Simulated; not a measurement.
# 3 structures of Ca3Mg: ranking of polymorphs by energy in Python

Wanted for 3 structures of Ca3Mg: a ranking of polymorphs by energy.

All numbers are computed with an electronic-structure code, driven from Python. Level of theory: DFT PBEsol, plane waves, PAW.

## (1) The structure

Ca3Mg Pm-3m: The structure is cubic, space group Pm-3m (No. 221). Conventional cell: a = 5.289 Å, b = 5.289 Å, c = 5.289 Å, α = 90.00°, β = 90.00°, γ = 90.00°. Ca (site symmetry 4/mmm) has 8 Ca at 3.74 Å and 4 Mg at 3.74 Å as nearest neighbours. Around Mg (site symmetry m-3m) lie 12 Ca at 3.74 Å.

Ca3Mg Fm-3m: Symmetry: Fm-3m, No. 225, cubic system. The conventional cell has a = 8.320 Å, b = 8.320 Å, c = 8.320 Å, α = 90.00°, β = 90.00°, γ = 90.00°. Ca (site symmetry m-3m) is surrounded by 8 Ca at 3.60 Å. Around Ca (site symmetry -43m) lie 4 Ca at 3.60 Å and 4 Mg at 3.60 Å. Around Mg (site symmetry m-3m) lie 8 Ca at 3.60 Å.

Ca3Mg P-6m2: The structure is hexagonal, space group P-6m2 (No. 187). Conventional cell: a = 3.816 Å, b = 3.816 Å, c = 11.980 Å, α = 90.00°, β = 90.00°, γ = 120.00°. Ca (site symmetry -6m2) has 12 Ca at 3.82 to 3.92 Å as nearest neighbours. Ca (site symmetry 3m) is surrounded by 3 Mg at 3.52 Å and 9 Ca at 3.82 to 3.92 Å. Mg (site symmetry -6m2) is surrounded by 6 Ca at 3.52 Å and 6 Mg at 3.82 Å.

The script holds or builds the structure itself.

## (2) The code

polymorphs.py

```python
"""Polymorphs of Ca3Mg, after relaxing atoms and volume at fixed cell shape."""

from dataclasses import dataclass
import warnings

import dft
import numpy as np
import spglib
from tabulate import tabulate


@dataclass(frozen=True)
class RunConfig:
    cutoff: int = 500
    k_spacing: float = 0.3
    smearing: str = "fermi_dirac"
    smearing_width: float = 0.05


opts = RunConfig()


def run_phase(name, crystal):
    calc = (
        crystal.calculation()
        .functional(dft.Functional.PBESOL)
        .basis(opts.cutoff)
        .kpoints(spacing=opts.k_spacing)
        .occupations(opts.smearing, width=opts.smearing_width)
        .stress()
        .band_table()
    )
    calc = calc.relax(force_tolerance=0.02, max_steps=60, fix_cell=["shape"])
    return calc.run(threads=1, backend="cpu")


def volume_per_atom(outcome):
    return abs(np.linalg.det(outcome.lattice.cell_ang)) / len(outcome.lattice.sites)


def space_group(outcome):
    sites = outcome.report["lattice"]["sites"]
    kinds = sorted({site["symbol"] for site in sites})
    cell = (outcome.lattice.cell_ang, [site["position_frac"] for site in sites], [kinds.index(site["symbol"]) for site in sites])
    return spglib.get_spacegroup(cell, symprec=0.01)


def pressure_gpa(outcome):
    return float(np.trace(outcome.report["stress_gpa"]) / 3)


def main() -> None:
    warnings.simplefilter("ignore", dft.DeckWarning)

    phases = {}
    pm_3m = (
        dft.Lattice.cubic(5.288813)
        .space_group(221)
        .atom("Ca", [0.5, 0.5, 0.0])
        .atom("Mg", [0.0, 0.0, 0.0])
    )
    phases["Pm-3m"] = pm_3m
    fm_3m = (
        dft.Lattice.of([0.0, 4.159925, 4.159925], [4.159925, 0.0, 4.159925], [4.159925, 4.159925, 0.0])
        .atom("Ca", [0.5, 0.5, 0.5])
        .atom("Ca", [0.25, 0.25, 0.25])
        .atom("Ca", [0.75, 0.75, 0.75])
        .atom("Mg", [0.0, 0.0, 0.0])
    )
    phases["Fm-3m"] = fm_3m
    p_6m2 = (
        dft.Lattice.from_parameters(3.815742, 3.815742, 11.979622, alpha=90.0, beta=90.0, gamma=120.0)
        .atom("Ca", [2 / 3, 1 / 3, 0.0])
        .atom("Ca", [0.0, 0.0, 0.270473])
        .atom("Ca", [0.0, 0.0, 0.729527])
        .atom("Mg", [2 / 3, 1 / 3, 0.5])
    )
    phases["P-6m2"] = p_6m2

    done = {name: run_phase(name, crystal) for name, crystal in phases.items()}

    energy = {name: o.report["energy_sigma0_ev"] / len(o.lattice.sites) for name, o in done.items()}
    lowest = min(energy.values())
    rows = [(name, len(o.lattice.sites), 1000 * (energy[name] - lowest), volume_per_atom(o), space_group(o), pressure_gpa(o)) for name, o in done.items()]
    rows.sort(key=lambda row: row[2])
    print(tabulate(rows, headers=["phase", "atoms", "dE (meV/atom)", "V (A^3/atom)", "space group", "P (GPa)"], floatfmt=".4f", tablefmt="psql"))
    print("lowest in energy:", rows[0][0])


if __name__ == "__main__":
    main()
```

## (3) Running it

Launch:

```
python polymorphs.py
```

Log:

```text
+---------+---------+-----------------+----------------+---------------+-----------+
| phase   |   atoms |   dE (meV/atom) |   V (A^3/atom) | space group   |   P (GPa) |
|---------+---------+-----------------+----------------+---------------+-----------|
| Pm-3m   |       4 |          0.0000 |        34.9646 | Pm-3m (221)   |    0.0425 |
| Fm-3m   |       4 |         48.0586 |        34.6743 | Fm-3m (225)   |    0.0142 |
| P-6m2   |       4 |         66.8865 |        36.4587 | P-6m2 (187)   |    0.0165 |
+---------+---------+-----------------+----------------+---------------+-----------+
lowest in energy: Pm-3m
```

Wall time 39 s (1 thread of Arm Neoverse V2, shared host); peak memory 0.49 GiB.

Lines on the test bed's own set-up are left out of the output.

## (4) The engine's runs

From the records of these 3 runs:

| run | space group at the end | energy from run 1 (meV/atom) | final volume (Å³/atom) | pressure (GPa) | SCF cycles in all | CPU time (s) |
| --- | --- | --- | --- | --- | --- | --- |
| 1 | Pm-3m | 0.00 | 34.96 | 0.04 | 22 | 10 |
| 2 | Fm-3m | 48.06 | 34.67 | 0.01 | 20 | 8.1 |
| 3 | P-6m2 | 66.89 | 36.46 | 0.02 | 23 | 20 |

Energies are extrapolated to zero smearing width, as in the script. 

## (5) Path of the relaxation of run 1

Step by step:

| step | energy from step 1 (eV/cell) | largest force component (eV/Å) | pressure (GPa) | volume (Å³) |
| --- | --- | --- | --- | --- |
| 1 | 0.0000 | 0.0000 | -1.04 | 147.94 |
| 2 | -0.0210 | 0.0000 | -0.50 | 143.60 |
| 3 | -0.0264 | 0.0000 | 0.04 | 139.86 |
| 4 | -0.0264 | 0.0000 | 0.04 | 139.86 |

Step 1 is the start. Step 4 repeats the geometry before it on a plane-wave basis chosen anew for that cell, so its energy need not be comparable with the rows above.

|  | before | after | change |
| --- | --- | --- | --- |
| a (Å) | 5.289 | 5.191 | -1.9 % |
| b (Å) | 5.289 | 5.191 | -1.9 % |
| c (Å) | 5.289 | 5.191 | -1.9 % |
| volume (Å³/atom) | 36.98 | 34.96 | -5.5 % |
| shortest distance (Å) | 3.740 | 3.670 | -1.9 % |
| space group (0.01 Å) | Pm-3m | Pm-3m | same |

The run keeps the 48 symmetry operations of the start, so it could not have lowered the symmetry.

## (6) The relaxation of run 3, step by step

The steps of the relaxation:

| step | energy from step 1 (eV/cell) | largest force component (eV/Å) | pressure (GPa) | volume (Å³) |
| --- | --- | --- | --- | --- |
| 1 | 0.0000 | 0.0152 | -0.65 | 151.05 |
| 2 | -0.0082 | 0.0015 | -0.31 | 148.33 |
| 3 | -0.0105 | 0.0079 | 0.02 | 145.83 |
| 4 | -0.0105 | 0.0079 | 0.02 | 145.83 |

Step 1 is the start. Step 4 repeats the geometry before it on a plane-wave basis chosen anew for that cell, so its energy need not be comparable with the rows above.

|  | before | after | change |
| --- | --- | --- | --- |
| a (Å) | 3.816 | 3.771 | -1.2 % |
| b (Å) | 3.816 | 3.771 | -1.2 % |
| c (Å) | 11.980 | 11.840 | -1.2 % |
| volume (Å³/atom) | 37.76 | 36.46 | -3.5 % |
| shortest distance (Å) | 3.523 | 3.484 | -1.1 % |
| space group (0.01 Å) | P-6m2 | P-6m2 | same |

The run keeps the 12 symmetry operations of the start, so it could not have lowered the symmetry.

## (7) Results

```
        quantity          value
   runs compared              3
          lowest  run 1 (Pm-3m)
next above it by  48.1 meV/atom
```

What this shows: By space group at the end of each run: Pm-3m (+0 meV an atom, 35.0 Å³), Fm-3m (+48 meV an atom, 34.7 Å³) and P-6m2 (+67 meV an atom, 36.5 Å³). In run 1, the volume shrank by 5.5 % over 2 moves, and the space group stayed Pm-3m. In run 3, the volume shrank by 3.5 % over 2 moves, and the space group stayed P-6m2. For the metals among these cells the mesh is coarse, so their volumes and pressures are rough. Atoms and volume are relaxed with the cell's shape held, which in cells of lower than cubic symmetry can hide stresses and shift volumes. Pressure is positive in compression. The ranking holds among these structures alone, at zero temperature; the ground state may be another structure. Differences under about 40 meV an atom lie within the error of mesh and functional. Whether this is the phase that is stable at ambient conditions was not tested.
